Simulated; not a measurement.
# NbP2: other elements on the same sites, part 2 of 2

Aim: put other elements on the sites of NbP2 (Nb → Ta, P → Sb), relax each crystal within the symmetry of the start, and see how size, gap and stability follow.

DFT r2SCAN, scalar-relativistic, plane waves, PAW.

**5. Relaxing cell and atoms (TaSb2)**

input.yaml

```yaml
crystal:
  lattice:
    - [5.1347564542, -1.8414855207, 0.0043338259]
    - [5.1347564542, 1.8414855207, 0.0043338259]
    - [-4.2479785611, 0.0, 7.1990619362]
  atoms:
    - { symbol: Ta, position: [0.8489995485, 0.8489995485, 0.810364204] }
    - { symbol: Ta, position: [0.1510004515, 0.1510004515, 0.189635796] }
    - { symbol: Sb, position: [0.5954753169, 0.5954753169, 0.8900336461] }
    - { symbol: Sb, position: [0.4045246831, 0.4045246831, 0.1099663539] }
    - { symbol: Sb, position: [0.1481284267, 0.1481284267, 0.5343551616] }
    - { symbol: Sb, position: [0.8518715733, 0.8518715733, 0.4656448384] }
basis:
  ecutwfc: 500
kpoints:
  mp_grid: { grid: [10, 10, 6] }
hamiltonian:
  xc: r2scan
scf:
  occupations: { method: gaussian, width: 0.1 }
output:
  forces: true
  stress: true
  eigenvalues: true
relax:
  adjacent_minimum: "off"
  f_tol: 0.01
  max_steps: 60
  cell: { stress_tol: 0.1 }
```

The run is started by

```sh
> dft run input.yaml --threads 1 --pin off --max-ram 2560MiB --backend cpu --events-out ev --progress --plain --runs-dir out
```

Output:

```text
Warning: RAYON_NUM_THREADS=1 ignored (pool sized by the plan → 1); use --threads N
Engine: dft, x86_64-unknown-linux-gnu
Pseudopotentials: kind: paw
Pseudopotential: Ta, paw, valence charge 13, recommended cutoff 500 eV (meta_gga), Ta.paw
Pseudopotential: Sb, paw, valence charge 15, recommended cutoff 500 eV (meta_gga), Sb.paw
Functional definition: r2SCAN
  parameter k0 = 0.174
  parameter k1 = 0.065
  parameter a1 = 4.9479
  exchange = r2scan_x(k0 = k0, k1 = k1, a1 = a1)
  correlation = r2scan_c
Crystal: 6 atoms, lattice volume = 136.210 Å³
Basis set: ecut = 500 eV, 3465 PW (Γ), exchange–correlation on 160×160×256 points (64 copies of the dense FFT grid, shifted against one another)
Bands: 52, of which v1, the nominal top of the filled ones, is band 43 counted from 1 (42 counted from 0)
Symmetry: 4 space group operations
Space group: C2/m (ITA 12), of the structure as read, at distance tolerance 5.1e-5 Å
k-points: 172 of 600
Non-local potential: Ta, projectors of the file, l = 0: 3, l = 1: 2, l = 2: 2, l = 3: 1
Non-local potential: Sb, projectors of the file, l = 0: 2, l = 1: 2, l = 2: 2, l = 3: 2
PAW form: soft (Blöchl's): semilocal exchange-correlation on the pseudo side does not see the compensation charge
PAW frozen core: Ta, regenerated for the run's functional (the file was generated under x = pbe(κ = 0.804, μ = 0.2195149727645171), c = pbe(β = 0.06672455060314922))
PAW frozen core: Sb, regenerated for the run's functional (the file was generated under x = pbe(κ = 0.804, μ = 0.2195149727645171), c = pbe(β = 0.06672455060314922))
PAW one-centre angular grid: Ta, 590 points (default); XC on 160 Gauss nodes
PAW one-centre angular grid: Sb, 590 points (default); XC on 160 Gauss nodes
Initial density: superposition of atomic densities (neutral atoms: chi_scale 0, normalization atom), corrected by the library's trained network
Initial wavefunctions: pseudopotential atomic-orbital guess
Functional: x = r2scan, c = r2scan; τ floored in thin density (d = 2e-4 eV/Å³)
SCF iter   1: F=—  HF=-45886.090996 eV  |F-HF|=—  |Δ(HF+E_count)|=         —  Δρ=6.64e-3  dr2=3.13e-2  dr2_τ=3.06e-2  ethr=1.77e-3  ⟨swp⟩=7.0  Hψ=37493  notcnv=0
preconditioner: auto → Kerker (q_TF=auto, 2.527 Å⁻¹)  [metal: Δε(μ)=0.024 eV  Ē_g=7.515 eV  σ=0.100 eV  W_gap=0.14  n_scr=38 (ndim 8)  ℏωp=17.4 eV  f_vac=0.000  D(μ)=0.74/eV (n_scr^D=2)]
SCF iter   2: F=—  HF=-45886.209051 eV  |F-HF|=—  |Δ(HF+E_count)|=   1.18e-1  Δρ=4.37e-3  dr2=1.60e-2  dr2_τ=6.52e-4  ethr=3.64e-5  ⟨swp⟩=2.0  Hψ=18330  notcnv=0  defer=449
SCF iter   3: F=—  HF=-45886.217039 eV  |F-HF|=—  |Δ(HF+E_count)|=   7.99e-3  Δρ=6.33e-4  dr2=1.30e-3  dr2_τ=1.56e-4  ethr=1.86e-5  ⟨swp⟩=2.0  Hψ=15527  notcnv=0  defer=449
SCF iter   4: F=—  HF=-45886.217145 eV  |F-HF|=—  |Δ(HF+E_count)|=   1.06e-4  Δρ=2.70e-4  dr2=1.71e-4  dr2_τ=1.83e-5  ethr=1.51e-6  ⟨swp⟩=2.0  Hψ=10326  notcnv=0  defer=449
SCF iter   5: F=—  HF=-45886.217189 eV  |F-HF|=—  |Δ(HF+E_count)|=   4.41e-5  Δρ=1.06e-4  dr2=3.38e-5  dr2_τ=1.54e-6  ethr=1.98e-7  ⟨swp⟩=2.0  Hψ=10871  notcnv=0  defer=449
SCF iter   6: F=—  HF=-45886.217142 eV  |F-HF|=—  |Δ(HF+E_count)|=   4.75e-5  Δρ=3.20e-5  dr2=1.69e-6  dr2_τ=4.07e-8  ethr=3.93e-8  ⟨swp⟩=2.0  Hψ=11045  notcnv=0  defer=449
SCF iter   7: F=—  HF=-45886.217142 eV  |F-HF|=—  |Δ(HF+E_count)|=   5.59e-7  Δρ=9.15e-6  dr2=1.46e-7  dr2_τ=2.70e-9  ethr=1.97e-9  ⟨swp⟩=3.0  Hψ=15813  notcnv=0  defer=449
SCF iter   8: F=-45886.217142 eV  HF=-45886.217142 eV  |F-HF|=5.82e-10  |Δ(HF+E_count)|=   6.28e-8  Δρ=2.16e-6  dr2=1.05e-8  dr2_τ=3.64e-10  ethr=1.16e-10  ⟨swp⟩=10.3  Hψ=34842  notcnv=0
SCF 1 converged in 8 iterations: F = -45886.217142 eV  dr2 = 1.05e-8
relax step   1: F+E_penalty+E_count = -45886.21714240 eV  Δ(F+E_penalty+E_count) = +0.000e0 eV  max|allowed force component| = 4.065e-2 eV/Å  Δτ_max = 0.0000 Å  P = +0.166 GPa  Ω = 136.210 Å³  (8 SCF iters, dr2 threshold 1.00e-7 eV, accepted)
Crystal: 6 atoms, lattice volume = 136.920 Å³
Basis set: ecut = 500 eV, 3481 PW (Γ), exchange–correlation on 160×160×256 points (64 copies of the dense FFT grid, shifted against one another)
Initial density: handed on by an earlier stage of this run
Initial wavefunctions: those handed on with the density
iter 1 solved again at ethr=4.22e-6 eV; its pass at ethr=3.10e-3 eV (dr2=3.63e-3 eV) is discarded
SCF iter   1: F=—  HF=-45886.201959 eV  |F-HF|=—  |Δ(HF+E_count)|=         —  Δρ=1.03e-3  dr2=3.58e-3  dr2_τ=2.19e-2  ethr=4.22e-6  ⟨swp⟩=1.4  Hψ=39368  notcnv=0
preconditioner: auto → Kerker (q_TF=auto, 2.525 Å⁻¹)  [metal: Δε(μ)=0.018 eV  Ē_g=7.472 eV  σ=0.100 eV  W_gap=0.10  n_scr=38 (ndim 8)  ℏωp=17.4 eV  f_vac=0.000  D(μ)=0.66/eV (n_scr^D=2)]
SCF iter   2: F=—  HF=-45886.215406 eV  |F-HF|=—  |Δ(HF+E_count)|=   1.34e-2  Δρ=5.97e-4  dr2=1.10e-3  dr2_τ=2.46e-5  ethr=4.16e-6  ⟨swp⟩=2.0  Hψ=16001  notcnv=0
SCF iter   3: F=—  HF=-45886.215310 eV  |F-HF|=—  |Δ(HF+E_count)|=   9.63e-5  Δρ=1.96e-4  dr2=1.95e-4  dr2_τ=7.49e-6  ethr=1.28e-6  ⟨swp⟩=2.0  Hψ=10408  notcnv=0
SCF iter   4: F=—  HF=-45886.215227 eV  |F-HF|=—  |Δ(HF+E_count)|=   8.27e-5  Δρ=7.32e-5  dr2=1.21e-5  dr2_τ=2.32e-7  ethr=2.27e-7  ⟨swp⟩=2.0  Hψ=10857  notcnv=0
SCF iter   5: F=—  HF=-45886.215229 eV  |F-HF|=—  |Δ(HF+E_count)|=   1.99e-6  Δρ=2.57e-5  dr2=1.41e-6  dr2_τ=5.40e-8  ethr=1.41e-8  ⟨swp⟩=2.0  Hψ=11173  notcnv=0
SCF iter   6: F=-45886.215230 eV  HF=-45886.215230 eV  |F-HF|=1.45e-8  |Δ(HF+E_count)|=   2.33e-7  Δρ=8.17e-6  dr2=1.52e-7  dr2_τ=3.56e-9  ethr=2.53e-10  ⟨swp⟩=7.2  Hψ=40561  notcnv=0
SCF 2 converged in 6 iterations: F = -45886.215230 eV  dr2 = 1.52e-7
relax step   2: F+E_penalty+E_count = -45886.21522950 eV  Δ(F+E_penalty+E_count) = +1.913e-3 eV  max|allowed force component| = 1.000e-1 eV/Å  Δτ_max = 0.0105 Å  P = -0.287 GPa  Ω = 136.920 Å³  energy of the carried Pulay correction = -1.165e-4 eV  (6 SCF iters, dr2 threshold 2.18e-7 eV, rejected (line search))
Crystal: 6 atoms, lattice volume = 136.453 Å³
iter 1 solved again at ethr=1.79e-6 eV; its pass at ethr=3.10e-3 eV (dr2=1.54e-3 eV) is discarded
SCF iter   1: F=—  HF=-45886.211358 eV  |F-HF|=—  |Δ(HF+E_count)|=         —  Δρ=7.01e-4  dr2=1.66e-3  dr2_τ=1.06e-2  ethr=1.79e-6  ⟨swp⟩=2.1  Hψ=39330  notcnv=0
preconditioner: auto → Kerker (q_TF=auto, 2.526 Å⁻¹)  [metal: Δε(μ)=0.007 eV  Ē_g=7.487 eV  σ=0.100 eV  W_gap=0.04  n_scr=38 (ndim 8)  ℏωp=17.4 eV  f_vac=0.000  D(μ)=0.69/eV (n_scr^D=2)]
SCF iter   2: F=—  HF=-45886.217709 eV  |F-HF|=—  |Δ(HF+E_count)|=   6.35e-3  Δρ=4.10e-4  dr2=5.18e-4  dr2_τ=1.17e-5  ethr=1.79e-6  ⟨swp⟩=2.0  Hψ=16001  notcnv=0
SCF iter   3: F=—  HF=-45886.217666 eV  |F-HF|=—  |Δ(HF+E_count)|=   4.25e-5  Δρ=1.34e-4  dr2=9.26e-5  dr2_τ=4.01e-6  ethr=6.03e-7  ⟨swp⟩=2.0  Hψ=10379  notcnv=0
SCF iter   4: F=—  HF=-45886.217652 eV  |F-HF|=—  |Δ(HF+E_count)|=   1.48e-5  Δρ=5.05e-5  dr2=5.53e-6  dr2_τ=9.43e-8  ethr=1.08e-7  ⟨swp⟩=2.0  Hψ=10840  notcnv=0
SCF iter   5: F=—  HF=-45886.217599 eV  |F-HF|=—  |Δ(HF+E_count)|=   5.28e-5  Δρ=1.73e-5  dr2=6.59e-7  dr2_τ=3.46e-8  ethr=6.43e-9  ⟨swp⟩=2.0  Hψ=11172  notcnv=0
SCF iter   6: F=—  HF=-45886.217599 eV  |F-HF|=—  |Δ(HF+E_count)|=   1.02e-7  Δρ=5.58e-6  dr2=7.16e-8  dr2_τ=1.86e-9  ethr=7.66e-10  ⟨swp⟩=2.4  Hψ=13144  notcnv=0
SCF iter   7: F=—  HF=-45886.217599 eV  |F-HF|=—  |Δ(HF+E_count)|=   1.51e-8  Δρ=1.56e-6  dr2=6.65e-9  dr2_τ=4.44e-10  ethr=8.32e-11  ⟨swp⟩=2.0  Hψ=11527  notcnv=0
SCF iter   8: F=—  HF=-45886.217599 eV  |F-HF|=—  |Δ(HF+E_count)|=  8.29e-10  Δρ=5.54e-7  dr2=6.12e-10  dr2_τ=2.96e-11  ethr=7.74e-12  ⟨swp⟩=2.0  Hψ=11651  notcnv=0
SCF iter   9: F=-45886.217599 eV  HF=-45886.217599 eV  |F-HF|=7.28e-12  |Δ(HF+E_count)|=  7.28e-11  Δρ=1.57e-7  dr2=5.58e-11  dr2_τ=1.56e-12  ethr=1.00e-12  ⟨swp⟩=5.2  Hψ=32756  notcnv=0
SCF 3 converged in 9 iterations: F = -45886.217599 eV  dr2 = 5.58e-11
relax step   3: F+E_penalty+E_count = -45886.21759890 eV  Δ(F+E_penalty+E_count) = -4.565e-4 eV  max|allowed force component| = 2.499e-3 eV/Å  Δτ_max = 0.0033 Å  P = +0.004 GPa  Ω = 136.453 Å³  energy of the carried Pulay correction = -3.993e-5 eV  (9 SCF iters, accepted)
Initial wavefunctions: pseudopotential atomic-orbital guess (no wavefunctions were taken with the density)
iter 1 solved again at ethr=2.99e-8 eV; its pass at ethr=3.10e-3 eV (dr2=2.57e-5 eV) is discarded
SCF iter   1: F=—  HF=-45886.217686 eV  |F-HF|=—  |Δ(HF+E_count)|=         —  Δρ=1.40e-5  dr2=6.17e-9  dr2_τ=1.90e-8  ethr=2.99e-8  ⟨swp⟩=4.0  Hψ=64241  notcnv=0
preconditioner: auto → Kerker (q_TF=auto, 2.526 Å⁻¹)  [metal: Δε(μ)=0.053 eV  Ē_g=7.489 eV  σ=0.100 eV  W_gap=0.27  n_scr=38 (ndim 8)  ℏωp=17.4 eV  f_vac=0.000  D(μ)=0.69/eV (n_scr^D=2)]
SCF iter   2: F=—  HF=-45886.217638 eV  |F-HF|=—  |Δ(HF+E_count)|=   4.82e-5  Δρ=7.12e-6  dr2=1.62e-9  dr2_τ=1.40e-8  ethr=7.17e-12  ⟨swp⟩=3.1  Hψ=17475  notcnv=0
SCF iter   3: F=-45886.217639 eV  HF=-45886.217639 eV  |F-HF|=9.46e-11  |Δ(HF+E_count)|=   7.58e-7  Δρ=1.86e-7  dr2=4.87e-11  dr2_τ=2.16e-11  ethr=1.00e-12  ⟨swp⟩=5.5  Hψ=46236  notcnv=0
SCF 4 converged in 3 iterations: F = -45886.217639 eV  dr2 = 4.87e-11
relax step   4: F+E_penalty+E_count = -45886.21763870 eV  Δ(F+E_penalty+E_count) = -3.980e-5 eV  max|allowed force component| = 2.501e-3 eV/Å  Δτ_max = 0.0000 Å  P = +0.004 GPa  Ω = 136.453 Å³  stress off target by 4.63e-3 GPa  SCF on the basis re-selected at this cell (its energy is not comparable with the rows above)  (3 SCF iters)
basis re-selected at this cell: Δ(F+E_penalty+E_count) = -3.980e-5 eV, ΔP = +0.000 GPa vs the last step (what re-selecting the basis moved, of the pressure what is left beyond the Pulay correction that the steps carried, after the strain that the cell walked since its last selection, with what the two solves' SCF thresholds leave and, on support functions, any second-order correction that the steps lacked; it is no measure of the basis error at this ecutwfc). This SCF's stress stands 4.63e-3 GPa from its target on what of the cell is left free (relax.cell.stress_tol is 1.00e-1 GPa) and its largest allowed force component is 2.50e-3 eV/Å (relax.f_tol is 1.00e-2 eV/Å): within both
SCF converged after 3 iterations
Free energy (F): -45886.217639 eV
Harris-Foulkes:  -45886.217639 eV  (|F-HF|=9.46e-11)
Internal energy: -45886.214211 eV  (E = F + TS)
E sigma→0 (E₀):  -45886.215925 eV
Entropy (-TS):   -0.003428 eV (-0.571 meV/atom)
Fermi energy:    14.314367 eV
--- Per-component energies (eV) ---
  E_band       = -817.553462
  E_kinetic    = 1564.992079
  E_local      = -6918.085582  (includes V_loc(G=0)·N_el)
  E_nonlocal   = 1486.976244
  E_hartree    = 3068.745121
  E_xc         = -920.265581
  E_vxc        = -857.546854  (∫ρ·V_xc dr)
  E_paw        = -35260.872737  (= ΣΔE_a)
  E_vpaw       = -2281.001641  (= ΣTr[D̂ρ^β])
  E_aug_tail   = 0.000157  (compensation charges beyond the density's cutoff)
  E_vtau       = 49.621793  (kinetic-family band-sum trace: ∫τ·v_τ [+ j·A + Jᵃ·Aᵃ] dr)
  E_ewald      = -8908.215499
  E_core_change = 0.511587  (= ΣΔE_core)
  E_smearing   = -0.003428  (= −TS)
  E_closure    = 0.000000  (closes the sum)
  Σ components = -45886.217639   (vs F -45886.217639, Δ=0.00e0)
--- Forces (eV/Å), atoms counted from 1 ---
  atom   1  Ta    -0.00170492     0.00000000    -0.00079059
  atom   2  Ta     0.00170492     0.00000000     0.00079059
  atom   3  Sb     0.00250144     0.00000000    -0.00051455
  atom   4  Sb    -0.00250144     0.00000000     0.00051455
  atom   5  Sb    -0.00011342     0.00000000    -0.00090857
  atom   6  Sb     0.00011342     0.00000000     0.00090857
  max |Σ_I F_I| component: 4.20e-19 eV/Å
--- Stress (GPa, compression-positive) ---
        0.004588      -0.000000      -0.000235
       -0.000000       0.004139      -0.000000
       -0.000235      -0.000000       0.003193
  P = ⅓ Tr σ = 0.0040 GPa (0.040 kbar)
--- Band table (eV; the first three rows and the last of 172) ---
  k-point 0: bands = ["-55.8191", "-55.8095", "-21.7363", "-21.7111", "-21.7107", "-21.6883", "-21.6870", "-21.5361", "-15.6873", "-15.6063", "-15.5800", "-15.5547", "-15.5156", "-15.4829", "-15.4767", "-15.4709", "-15.4663", "-15.4193", "-15.3520", "-15.3376", "-15.3274", "-15.3181", "-15.2998", "-15.2946", "-15.2936", "-15.2925", "-15.2797", "-15.2423", "0.9816", "3.1158", "4.8967", "6.4102", "8.2682", "8.9257", "9.7814", "11.3037", "12.3297", "12.3804", "12.3905", "12.6533", "13.2300", "13.2339", "13.6674", "14.9440", "15.8245", "16.3662", "16.8185", "17.3110", "17.4676", "17.7062", "18.5015", "18.5488"]
  k-point 1: bands = ["-55.8191", "-55.8095", "-21.7361", "-21.7110", "-21.7106", "-21.6885", "-21.6873", "-21.5362", "-15.6873", "-15.6063", "-15.5799", "-15.5546", "-15.5156", "-15.4829", "-15.4767", "-15.4707", "-15.4662", "-15.4192", "-15.3523", "-15.3377", "-15.3273", "-15.3181", "-15.2997", "-15.2948", "-15.2937", "-15.2924", "-15.2796", "-15.2423", "1.0648", "2.8528", "5.0691", "6.4476", "8.3551", "9.0191", "9.7305", "11.4313", "12.0509", "12.1825", "12.5723", "12.5950", "13.1508", "13.2155", "13.6210", "15.0636", "15.9069", "16.0137", "16.7659", "17.3405", "17.4434", "17.7690", "18.5806", "18.7082"]
  k-point 2: bands = ["-55.8191", "-55.8096", "-21.7357", "-21.7106", "-21.7103", "-21.6887", "-21.6877", "-21.5364", "-15.6872", "-15.6064", "-15.5798", "-15.5544", "-15.5156", "-15.4829", "-15.4768", "-15.4701", "-15.4662", "-15.4191", "-15.3529", "-15.3379", "-15.3273", "-15.3181", "-15.2996", "-15.2952", "-15.2938", "-15.2923", "-15.2794", "-15.2424", "1.2989", "2.3479", "5.3051", "6.5165", "8.6513", "9.2106", "9.6676", "11.1621", "11.8096", "12.1297", "12.5297", "12.5320", "13.1245", "13.3520", "13.4989", "14.8590", "15.8324", "16.1154", "16.6119", "17.3236", "17.4194", "17.7293", "18.6446", "18.9068"]
  k-point 171: bands = ["-55.8191", "-55.8095", "-21.7369", "-21.7136", "-21.7100", "-21.6882", "-21.6879", "-21.5362", "-15.7200", "-15.6775", "-15.5670", "-15.5198", "-15.4953", "-15.4818", "-15.4666", "-15.4570", "-15.4353", "-15.4343", "-15.3588", "-15.3462", "-15.3199", "-15.3111", "-15.3052", "-15.3016", "-15.3011", "-15.2849", "-15.2636", "-15.2490", "2.3465", "2.8086", "4.2361", "4.3588", "7.9214", "8.4939", "11.8935", "12.2224", "12.3655", "12.4475", "12.7845", "13.0965", "13.7190", "13.7542", "14.2614", "14.6388", "15.3331", "15.8976", "16.0998", "17.1862", "17.3421", "17.4847", "18.3083", "18.7990"]
--- Relaxed structure (3 steps of the walk, 2 accepted, 1 SCFs on fresh bases) ---
  F+E_penalty+E_count = -45886.21763870 eV   max|allowed force component| = 2.501e-3 eV/Å   (the final SCF, on the basis selected at the relaxed cell)
  cell:  # Å, volume = 136.4534 Å³
    - [5.135289965877631, -1.8453724801441793, 0.005346708804725892]
    - [5.135289965877631, 1.8453724801441793, 0.005346708804725892]
    - [-4.246996526207031, -6.607367672643745e-19, 7.195127904525391]
  atoms:
    - { symbol: Ta, position: [0.8490578663767907, 0.8490578663767907, 0.8107635095309375] }
    - { symbol: Ta, position: [0.15094213362320935, 0.15094213362320935, 0.18923649046906252] }
    - { symbol: Sb, position: [0.5953093386152605, 0.5953093386152605, 0.8900246387856333] }
    - { symbol: Sb, position: [0.4046906613847395, 0.4046906613847395, 0.10997536121436653] }
    - { symbol: Sb, position: [0.14833486149321834, 0.14833486149321834, 0.5348198013099986] }
    - { symbol: Sb, position: [0.8516651385067817, 0.8516651385067817, 0.4651801986900013] }
```

Wall time 9.3 min (1 thread of Intel Xeon Platinum 8259CL at 2.50GHz (Skylake/Cascade Lake), shared host); peak memory 1.6 GiB.

Relaxation path:

```csv
step,energy from step 1 (eV/cell),largest force component (eV/Å),pressure (GPa),volume (Å³)
1,0.0000,0.0407,0.17,136.21
2,0.0019,0.1000,-0.29,136.92
3,-0.0005,0.0025,0.00,136.45
4,-0.0005,0.0025,0.00,136.45
```

Step 1 is the start. Step 4 repeats the geometry before it on a plane-wave basis chosen anew for that cell, so its energy need not be comparable with the rows above. Step 2 was tried and not accepted.

Lengths and angles in the start's conventional setting:

|  | before | after | change |
| --- | --- | --- | --- |
| a (Å) | 10.270 | 10.271 | 0.0 % |
| b (Å) | 3.683 | 3.691 | +0.2 % |
| c (Å) | 8.359 | 8.355 | 0.0 % |
| volume (Å³/atom) | 22.70 | 22.74 | +0.2 % |
| shortest distance (Å) | 2.795 | 2.797 | +0.1 % |
| space group (0.01 Å) | C2/m | C2/m | same |

The run keeps the 4 symmetry operations of the start, so it could not have lowered the symmetry.

**6. Comparison**

```
           swap  formula  volume (Å³/atom)  a (Å)  b (Å)  c (Å)  gap (eV)  space group  ΔH_f (eV/atom)
           none     NbP2             16.09  4.732  4.732  7.558     metal    C2/m (12)          -0.771
Nb → Ta, P → Sb    TaSb2             22.74  5.457  5.457  8.355     metal    C2/m (12)          -0.180
```

Lengths are those of the computed cell. Formation energies count from the elements' standard states in the same functional (gases as molecules), at zero temperature and without zero-point motion.

**7. Summary of results**

This closing draws on all 2 parts.

| quantity | value |
| --- | --- |
| Nb → Ta, P → Sb (TaSb2) | 22.74 Å³/atom, gap none (metal), ΔH_f -0.18 eV/atom |

**Reading.** The volume per atom moves by +41.3 % with Nb → Ta, P → Sb. Both are metals at this level. NbP2 has the lowest formation energy in this structure (-0.77 eV/atom). A negative value alone does not show stability: other structures and competing compounds were not computed. The runs treat Sb, Ta without spin-orbit coupling.
